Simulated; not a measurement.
# Ba2ZnP2: a trial structure relaxed

Aim: relax Ba2ZnP2 from this start, structure reported for this formula (Ibam, No. 72), and see where it ends.

Program: an electronic-structure code. Level of theory: DFT PBE, scalar-relativistic, plane waves, PAW. These are calculated values, not measurements.

## (1) The starting structure

Symmetry: Ibam, No. 72, orthorhombic system. Conventional cell: a = 6.756 Å, b = 13.108 Å, c = 6.385 Å, α = 90.00°, β = 90.00°, γ = 90.00°. Around Ba (site symmetry m) lie 2 Zn at 3.21 Å and 6 P at 3.31 to 3.47 Å. Zn (site symmetry 222) is surrounded by 4 P at 2.51 Å. P (site symmetry m) is surrounded by 2 Zn at 2.51 Å and 6 Ba at 3.31 to 3.47 Å.

As a file:

```cif
data_structure
_symmetry_space_group_name_H-M 'P 1'
_symmetry_Int_Tables_number 1
_cell_length_a 8.0348
_cell_length_b 8.0348
_cell_length_c 8.0348
_cell_angle_alpha 130.278
_cell_angle_beta 70.686
_cell_angle_gamma 133.177
_cell_volume 282.72
loop_
_atom_site_label
_atom_site_type_symbol
_atom_site_fract_x
_atom_site_fract_y
_atom_site_fract_z
_atom_site_occupancy
Ba1 Ba 0.35970 0.19118 0.55088 1
Ba2 Ba 0.64030 0.80882 0.44912 1
Ba3 Ba 0.14030 0.69118 0.83148 1
Ba4 Ba 0.85970 0.30882 0.16852 1
Zn1 Zn 0.25000 0.25000 0.00000 1
Zn2 Zn 0.75000 0.75000 0.00000 1
P1 P 0.10649 0.20008 0.30657 1
P2 P 0.89351 0.79992 0.69343 1
P3 P 0.39351 0.70008 0.09359 1
P4 P 0.60649 0.29992 0.90641 1
```

## (2) A first look at the start

Input file input.yaml:

```yaml
crystal:
  lattice:
    - [-3.378, 6.554, 3.1925]
    - [3.378, -6.554, 3.1925]
    - [3.378, 6.554, -3.1925]
  atoms:
    - { symbol: Ba, position: [0.3597, 0.19118, 0.55088] }
    - { symbol: Ba, position: [0.6403, 0.80882, 0.44912] }
    - { symbol: Ba, position: [0.1403, 0.69118, 0.83148] }
    - { symbol: Ba, position: [0.8597, 0.30882, 0.16852] }
    - { symbol: Zn, position: [0.25, 0.25, 0.0] }
    - { symbol: Zn, position: [0.75, 0.75, 0.0] }
    - { symbol: P, position: [0.10649, 0.20008, 0.30657] }
    - { symbol: P, position: [0.89351, 0.79992, 0.69343] }
    - { symbol: P, position: [0.39351, 0.70008, 0.09359] }
    - { symbol: P, position: [0.60649, 0.29992, 0.90641] }
basis:
  ecutwfc: 420
kpoints:
  mp_grid: { grid: [4, 4, 4] }
hamiltonian:
  xc: pbe
scf:
  occupations: { method: gaussian, width: 0.1 }
  lower_state_search: "off"
output:
  forces: true
  stress: true
  eigenvalues: true
```

Launch:

```bash
$ dft run input.yaml --threads 1 --pin off --max-ram 2560MiB --backend cpu --events-out ev --progress --plain --runs-dir out
```

What it wrote, shortened:

```text
Warning: RAYON_NUM_THREADS=1 ignored (pool sized by the plan → 1); use --threads N
[...]
Pseudopotentials: kind: paw
Pseudopotential: Ba, paw, valence charge 10, recommended cutoff 420 eV (normal), Ba.paw
Pseudopotential: Zn, paw, valence charge 12, recommended cutoff 420 eV (normal), Zn.paw
Pseudopotential: P, paw, valence charge 5, recommended cutoff 420 eV (normal), P.paw
Functional definition: PBE
[...]
Crystal: 10 atoms, lattice volume = 282.720 Å³
Basis set: ecut = 420 eV, 5549 PW (Γ), exchange–correlation on 108×108×108 points (8 copies of the dense FFT grid, shifted against one another)
Bands: 52, of which v1, the nominal top of the filled ones, is band 42 counted from 1 (41 counted from 0)
[...]
Entropy (-TS):   -0.000000 eV (-0.000 meV/atom)
Fermi energy:    8.255614 eV
[...]
--- Forces (eV/Å), atoms counted from 1 ---
  atom   1  Ba     0.03261321     0.04925592     0.00000000
  atom   2  Ba    -0.03261321    -0.04925592     0.00000000
  atom   3  Ba     0.03261321    -0.04925592    -0.00000000
  atom   4  Ba    -0.03261321     0.04925592     0.00000000
  atom   5  Zn     0.00000000     0.00000000     0.00000000
  atom   6  Zn     0.00000000     0.00000000     0.00000000
  atom   7  P     -0.02552355    -0.04769117     0.00000000
  atom   8  P      0.02552355     0.04769117     0.00000000
[...]
--- Stress (GPa, compression-positive) ---
        0.802137       0.000000       0.000000
        0.000000       0.832674       0.000000
        0.000000       0.000000       0.722366
  P = ⅓ Tr σ = 0.7857 GPa (7.857 kbar)
--- Band table (eV; the first three rows and the last of 18) ---
[...]
```

It took 18 s on 1 thread of Arm Neoverse V2, shared host; peak memory 0.64 GiB.

The probe gives pressure 0.8 GPa, largest force 0.06 eV/Å, gap on this mesh 0.67 eV. The gap decides the next run's mesh: 6×6×6 points and a smearing of 0.02 eV.

[end of part 1 of 3]
